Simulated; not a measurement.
# CH₅BrOSi: single points with varied inputs, part 2 of 2

Gaussian basis; the settings change from run to run. The steps go on from the part before.

## Step 7: PBE0-DH/6-31G

Options: charge +1, multiplicity 2, relativity set to scalar, high accuracy.

The input, in.yaml:

```yaml
crystal:
  periodic: [false, false, false]
  atoms:
    - {symbol: O, position_ang: [-0.543458, 1.828451, -0.358088]}
    - {symbol: Si, position_ang: [0.242472, 0.595076, 0.402684]}
    - {symbol: C, position_ang: [-0.293208, -1.074819, -0.265375]}
    - {symbol: Br, position_ang: [0.670716, -2.408938, 0.776816]}
    - {symbol: H, position_ang: [-0.185784, 2.152962, -1.184726]}
    - {symbol: H, position_ang: [-0.131811, 0.669921, 1.831166]}
    - {symbol: H, position_ang: [1.713040, 0.705613, 0.219264]}
    - {symbol: H, position_ang: [-1.355276, -1.274151, -0.130071]}
    - {symbol: H, position_ang: [-0.028092, -1.240515, -1.308870]}
basis:
  gaussian: {orbitals: 6-31G}
total_charge: 1
magnetization: {spin_polarized: true, initial_magnetization: 1}
hamiltonian: {xc: {name: PBE0-DH}, pseudopotentials: {relativity: scalar}}
accuracy: high
output: {forces: true}
```

Launch:

```bash
$ dft run in.yaml --threads 4 --pin off --events-out ev --progress --plain --max-ram 10444MiB
```

Log (excerpt; [...] marks lines left out):

```text
Functional definition: PBE0-DH
  name "PBE0-DH"
  cite "Brémond & Adamo, J. Chem. Phys. 135, 024106 (2011) doi:10.1063/1.3604569"
  cite "Perdew, Burke & Ernzerhof, Phys. Rev. Lett. 77, 3865 (1996) doi:10.1103/PhysRevLett.77.3865"
[...]
1530 factors; integrals over basis functions are off by at most 6.4e-9 eV
[...]
mean field -81745.03737574 eV, -3004.0747147821 hartree, gradient 1.9e-8 eV, S^2 0.755273; 8 other end points of the search recorded, 0 dependent functions left out
16 core orbitals not correlated: weight in the atoms' cores, before any rotation towards them, 0.999 or more for the frozen orbitals, at most 0.000 for the correlated occupied ones
reference -81745.03737743 eV, -3004.0747148442 hartree; 18, 17 occupied and 36, 37 virtual orbitals, 1530 factors
second order -15.19702171 eV of doubles, -0.00000000 eV of singles
[...]
Total energy: -81746.93700515 eV, -3004.1445248751 hartree
Relativity: scalar
Atom 0 at    -0.543458     1.828451    -0.358088 Å, force    -0.769673     0.560505    -0.962562 eV/Å
Atom 1 at     0.242472     0.595076     0.402684 Å, force     1.782982     1.223189     2.604857 eV/Å
Atom 2 at    -0.293208    -1.074819    -0.265375 Å, force    -0.505093    -3.022556    -0.637293 eV/Å
Atom 3 at     0.670716    -2.408938     0.776816 Å, force    -0.255335     0.162107    -0.303511 eV/Å
Atom 4 at    -0.185784     2.152962    -1.184726 Å, force    -0.259233     0.821649    -0.696726 eV/Å
Atom 5 at    -0.131811     0.669921     1.831166 Å, force    -0.184384    -0.216561    -0.005420 eV/Å
Atom 6 at     1.713040     0.705613     0.219264 Å, force     0.060868    -0.209461    -0.187072 eV/Å
Atom 7 at    -1.355276    -1.274151    -0.130071 Å, force    -0.088856     0.354155     0.229841 eV/Å
Atom 8 at    -0.028092    -1.240515    -1.308870 Å, force     0.218724     0.326974    -0.042114 eV/Å
Dipole moment:     0.076477     0.021956    -0.491884 e Å
```

Wall time 15 s (4 threads of Intel Xeon 6975P-C, shared host); peak memory 0.53 GiB.

Largest force 3.385 eV/Å, ⟨S²⟩ 0.755.

## Step 8: r2SCAN0/def2-SVPD

This run has a grid of angular degree 23, high accuracy.

in.yaml, as its differences from that of step 7:

```diff
@@ -13,6 +13,4 @@
 basis:
-  gaussian: {orbitals: 6-31G}
-total_charge: 1
-magnetization: {spin_polarized: true, initial_magnetization: 1}
-hamiltonian: {xc: {name: PBE0-DH}, pseudopotentials: {relativity: scalar}}
+  gaussian: {orbitals: def2-SVPD, final_grid: {core_spheres: 8, valence_spheres: 7, degree: 23}}
+hamiltonian: {xc: {name: r2SCAN0}}
 accuracy: high
```

The command is unchanged.

Log (excerpt; [...] marks lines left out):

```text
Functional definition: r2SCAN0
  name "r2SCAN0"
  cite "Bursch, Neugebauer, Ehlert & Grimme, J. Chem. Phys. 156, 134105 (2022) doi:10.1063/5.0086040"
  cite "Furness, Kaplan, Ning, Perdew & Sun, J. Phys. Chem. Lett. 11, 8208 (2020) doi:10.1021/acs.jpclett.0c02405"
  cite "Furness, Kaplan, Ning, Perdew & Sun, J. Phys. Chem. Lett. 11, 9248 (2020) doi:10.1021/acs.jpclett.0c03077"
  parent r2scan
[...]
2874 factors; integrals over basis functions are off by at most 4.5e-9 eV
[...]
mean field -81074.48865028 eV, -2979.4325036355 hartree, gradient 7.4e-9 eV, S^2 0.000000; 0 other end points of the search recorded, 0 dependent functions left out
[...]
reference -81074.48865156 eV, -2979.4325036828 hartree; 34, 34 occupied and 114, 114 virtual orbitals, 2874 factors
Total energy: -81074.48865156 eV, -2979.4325036828 hartree
Atom 0 at    -0.543458     1.828451    -0.358088 Å, force    -0.165597     0.477060    -0.458806 eV/Å
Atom 1 at     0.242472     0.595076     0.402684 Å, force     0.310079    -0.377406     0.384545 eV/Å
Atom 2 at    -0.293208    -1.074819    -0.265375 Å, force     0.082638    -0.014708     0.086491 eV/Å
Atom 3 at     0.670716    -2.408938     0.776816 Å, force     0.010362    -0.052057     0.010846 eV/Å
Atom 4 at    -0.185784     2.152962    -1.184726 Å, force    -0.111273     0.006400     0.109905 eV/Å
Atom 5 at    -0.131811     0.669921     1.831166 Å, force    -0.002189    -0.005058     0.001438 eV/Å
Atom 6 at     1.713040     0.705613     0.219264 Å, force    -0.010480     0.009484    -0.009227 eV/Å
Atom 7 at    -1.355276    -1.274151    -0.130071 Å, force    -0.138401    -0.022190     0.007786 eV/Å
Atom 8 at    -0.028092    -1.240515    -1.308870 Å, force     0.024860    -0.021525    -0.132978 eV/Å
Dipole moment:    -0.021880     0.191376    -0.426570 e Å
```

Run time: 6 s. Hardware: 4 threads of Intel Xeon 6975P-C, shared host; peak memory 0.72 GiB.

Largest force 0.682 eV/Å, dipole 2.25 D.

## Step 9: wB97M-V/cc-pVDZ

This run has multiplicity 3.

in.yaml, as its differences from that of step 8:

```diff
@@ -13,5 +13,5 @@
 basis:
-  gaussian: {orbitals: def2-SVPD, final_grid: {core_spheres: 8, valence_spheres: 7, degree: 23}}
-hamiltonian: {xc: {name: r2SCAN0}}
-accuracy: high
+  gaussian: {orbitals: cc-pVDZ}
+magnetization: {spin_polarized: true, initial_magnetization: 2}
+hamiltonian: {xc: {name: wB97M-V}}
 output: {forces: true}
```

Launched as before.

Log:

```text
Functional definition: wB97M-V
  name "wB97M-V"
  cite "Mardirossian & Head-Gordon, J. Chem. Phys. 144, 214110 (2016) doi:10.1063/1.4952647"
  cite "Becke, J. Chem. Phys. 107, 8554 (1997) doi:10.1063/1.475007"
  cite "Vydrov & Van Voorhis, J. Chem. Phys. 133, 244103 (2010) doi:10.1063/1.3521275"
  # Of w^i u^j: cxij and so on, Table III.
  parameter omega = 0.3/bohr
  parameter cx = 0.15
  parameter cx01 = 1.007
  parameter cx10 = 0.259
  parameter css00 = 0.443
  parameter css04 = -1.437
  parameter css10 = -4.535
  parameter css20 = -3.390
  parameter css43 = 4.278
  parameter cos00 = 1.000
  parameter cos10 = 1.358
  parameter cos20 = 2.924
  parameter cos21 = -8.812
  parameter cos60 = -1.390
  parameter cos61 = 9.142
  parameter b = 6.0
  parameter c = 0.01
  gx(w, u) = 1 - cx + cx01*u + cx10*w
  gss(w, u) = css00 + css04*u^4 + css10*w + css20*w^2 + css43*w^4*u^3
  gos(w, u) = cos00 + cos10*w + (cos20 + cos21*u)*w^2 + (cos60 + cos61*u)*w^6
  exchange = spin_sum(e_x_unif_sr(omega)*gx(b97_w, b97_u_x)) + cx*exact_x_sr(omega) + exact_x_lr(omega)
  correlation = spin_sum(e_c_pw_mod_same_spin*gss(b97_w, b97_u_same))
      + integral(e_c_pw_mod_opposite_spin*gos(b97_w_opposite, b97_u_opposite)) + vv10(b, c)
973 factors; integrals over basis functions are off by at most 1.1e-3 eV
277 factors; integrals over basis functions are off by at most 6.5e-6 eV
mean field evaluation 1: about -81073.7505 eV, gradient 3.3e1 eV
mean field evaluation 2: about -81072.5203 eV, gradient 3.9e1 eV
mean field evaluation 4: about -81078.1554 eV, gradient 1.9e0 eV
mean field evaluation 8: about -81078.2800 eV, gradient 3.8e-1 eV
mean field evaluation 16: about -81078.2884 eV, gradient 5.6e-3 eV
mean field evaluation 32: about -81078.2884 eV, gradient 7.2e-5 eV
mean field -81078.28844691 eV, -2979.5721435860 hartree, gradient 1.1e-6 eV, S^2 2.004891; 2 other end points of the search recorded, 0 dependent functions left out
the calculation of the forces begins
reference -81078.28848660 eV, -2979.5721450448 hartree; 35, 33 occupied and 63, 65 virtual orbitals, 973 factors
Total energy: -81078.28848660 eV, -2979.5721450448 hartree
Atom 0 at    -0.543458     1.828451    -0.358088 Å, force    -0.659598     1.114708     0.017342 eV/Å
Atom 1 at     0.242472     0.595076     0.402684 Å, force     0.135080    -0.359178    -0.030392 eV/Å
Atom 2 at    -0.293208    -1.074819    -0.265375 Å, force    -2.817749     3.199508    -3.137142 eV/Å
Atom 3 at     0.670716    -2.408938     0.776816 Å, force     3.190259    -4.687873     3.447913 eV/Å
Atom 4 at    -0.185784     2.152962    -1.184726 Å, force     0.148197     0.033722    -0.346980 eV/Å
Atom 5 at    -0.131811     0.669921     1.831166 Å, force    -0.061406     0.015494     0.099805 eV/Å
Atom 6 at     1.713040     0.705613     0.219264 Å, force     0.139095    -0.017119    -0.001759 eV/Å
Atom 7 at    -1.355276    -1.274151    -0.130071 Å, force    -0.463877     0.351380     0.343827 eV/Å
Atom 8 at    -0.028092    -1.240515    -1.308870 Å, force     0.389998     0.349357    -0.392614 eV/Å
Dipole moment:     0.094524     0.032044    -0.288870 e Å
```

Run time: 21 s. Hardware: 4 threads of Intel Xeon 6975P-C, shared host; peak memory 0.56 GiB.

Largest force 6.636 eV/Å, dipole 1.47 D, ⟨S²⟩ 2.005.

## Step 10: B2GP-PLYP/STO-3G

This run has coordinates scaled by 1.12, density fitting with def2-universal-jkfit, a point charge of 0.50 e beside it.

The input, in.yaml:

```yaml
crystal:
  periodic: [false, false, false]
  atoms:
    - {symbol: O, position_ang: [-0.608673, 2.047866, -0.401058]}
    - {symbol: Si, position_ang: [0.271569, 0.666485, 0.451007]}
    - {symbol: C, position_ang: [-0.328393, -1.203797, -0.297220]}
    - {symbol: Br, position_ang: [0.751202, -2.698010, 0.870034]}
    - {symbol: H, position_ang: [-0.208078, 2.411317, -1.326894]}
    - {symbol: H, position_ang: [-0.147628, 0.750311, 2.050906]}
    - {symbol: H, position_ang: [1.918605, 0.790286, 0.245576]}
    - {symbol: H, position_ang: [-1.517909, -1.427049, -0.145680]}
    - {symbol: H, position_ang: [-0.031463, -1.389376, -1.465935]}
basis:
  gaussian: {orbitals: STO-3G, fitting: {mean_field: def2-universal-jkfit}, point_charges: [{charge: 0.50, position_ang: [4.887, 0.278, -0.637]}]}
hamiltonian: {xc: {name: B2GP-PLYP}}
output: {forces: true}
```

Same command.

Log (excerpt; [...] marks lines left out):

```text
Functional definition: B2GP-PLYP
  name "B2GP-PLYP"
  cite "Karton, Tarnopolsky, Lamère, Schatz & Martin, J. Phys. Chem. A 112, 12868 (2008) doi:10.1021/jp801805p"
  cite "Becke, Phys. Rev. A 38, 3098 (1988) doi:10.1103/PhysRevA.38.3098"
  cite "Lee, Yang & Parr, Phys. Rev. B 37, 785 (1988) doi:10.1103/PhysRevB.37.785"
[...]
636 factors; integrals over basis functions are off by at most 1.8e-2 eV
[...]
mean field -80163.71683137 eV, -2945.9622566340 hartree, gradient 1.6e-6 eV, S^2 0.000000; 0 other end points of the search recorded, 0 dependent functions left out
16 core orbitals not correlated: weight in the atoms' cores, before any rotation towards them, 1.000 or more for the frozen orbitals, at most 0.000 for the correlated occupied ones
reference -80163.71692117 eV, -2945.9622599342 hartree; 18, 18 occupied and 8, 8 virtual orbitals, 636 factors
second order -5.85922938 eV of doubles, -0.00000000 eV of singles
[...]
Total energy: -80165.82624375 eV, -2946.0397761091 hartree
Atom 0 at    -0.608673     2.047866    -0.401058 Å, force     1.063380    -0.968572     0.227052 eV/Å
Atom 1 at     0.271569     0.666485     0.451007 Å, force     0.499674     0.358161    -0.404865 eV/Å
Atom 2 at    -0.328393    -1.203797    -0.297220 Å, force     0.235169    -0.554854     0.260464 eV/Å
Atom 3 at     0.751202    -2.698010     0.870034 Å, force    -1.836577     2.442263    -2.043303 eV/Å
Atom 4 at    -0.208078     2.411317    -1.326894 Å, force     0.088513    -1.869430     2.245887 eV/Å
Atom 5 at    -0.147628     0.750311     2.050906 Å, force     0.979797    -0.114719    -3.818900 eV/Å
Atom 6 at     1.918605     0.790286     0.245576 Å, force    -3.675236    -0.353390     0.518800 eV/Å
Atom 7 at    -1.517909    -1.427049    -0.145680 Å, force     3.492201     0.599099    -0.411596 eV/Å
Atom 8 at    -0.031463    -1.389376    -1.465935 Å, force    -0.841229     0.481207     3.404406 eV/Å
Dipole moment:    -0.082486     0.305412    -0.290911 e Å
```

It took 0.85 s on 4 threads of Intel Xeon 6975P-C, shared host.

Largest force 3.944 eV/Å, dipole 2.06 D.

## Step 11: The runs in one table

| level | charge | multiplicity | geometry | functions | energy (eV) | time |
| --- | --- | --- | --- | --- | --- | --- |
| rPW86-PBE/cc-pVDZ | 0 | 1 | shaken | 98 | -81126.488 | 0.65 s |
| PBE-QIDH/def2-mTZVPP | -1 | 2 | shaken | 131 | -81063.040 | 15 s |
| rPW86-PBE/def2-SVPD | 0 | 1 | scaled | 148 | -81106.189 | 3.2 s |
| RPBE/cc-pVTZ-DK | 0 | 1 | scaled | 207 | -81974.856 | 8 s |
| r2SCAN0/pcseg-2 | 0 | 1 | relaxed, point charge | 207 | -81090.266 | 2.5 s |
| PBE0-DH/6-31G | 1 | 2 | relaxed | 70 | -81746.937 | 15 s |
| r2SCAN0/def2-SVPD | 0 | 1 | relaxed | 148 | -81074.489 | 6 s |
| wB97M-V/cc-pVDZ | 0 | 3 | relaxed | 98 | -81078.288 | 21 s |
| B2GP-PLYP/STO-3G | 0 | 1 | scaled, point charge | 42 | -80165.826 | 0.85 s |

## Step 12: Summary of results

This closing draws on all 2 parts.

```
quantity                      value
    runs                          9
quickest  rPW86-PBE/cc-pVDZ, 0.65 s
 slowest      wB97M-V/cc-pVDZ, 21 s
```

What this shows: The runs differ in state or geometry as well as level, so their energies can't be set against each other. Run time spans a factor of 32, from rPW86-PBE/cc-pVDZ to wB97M-V/cc-pVDZ. The jobs differ in tasks and options as well as level. At the PBE0-D4/def2-TZVP geometry and in the same state, runs without warnings or point charges leave forces up to 0.68 eV/Å (r2SCAN0/def2-SVPD), against 5.2 eV/Å where the atoms were moved.
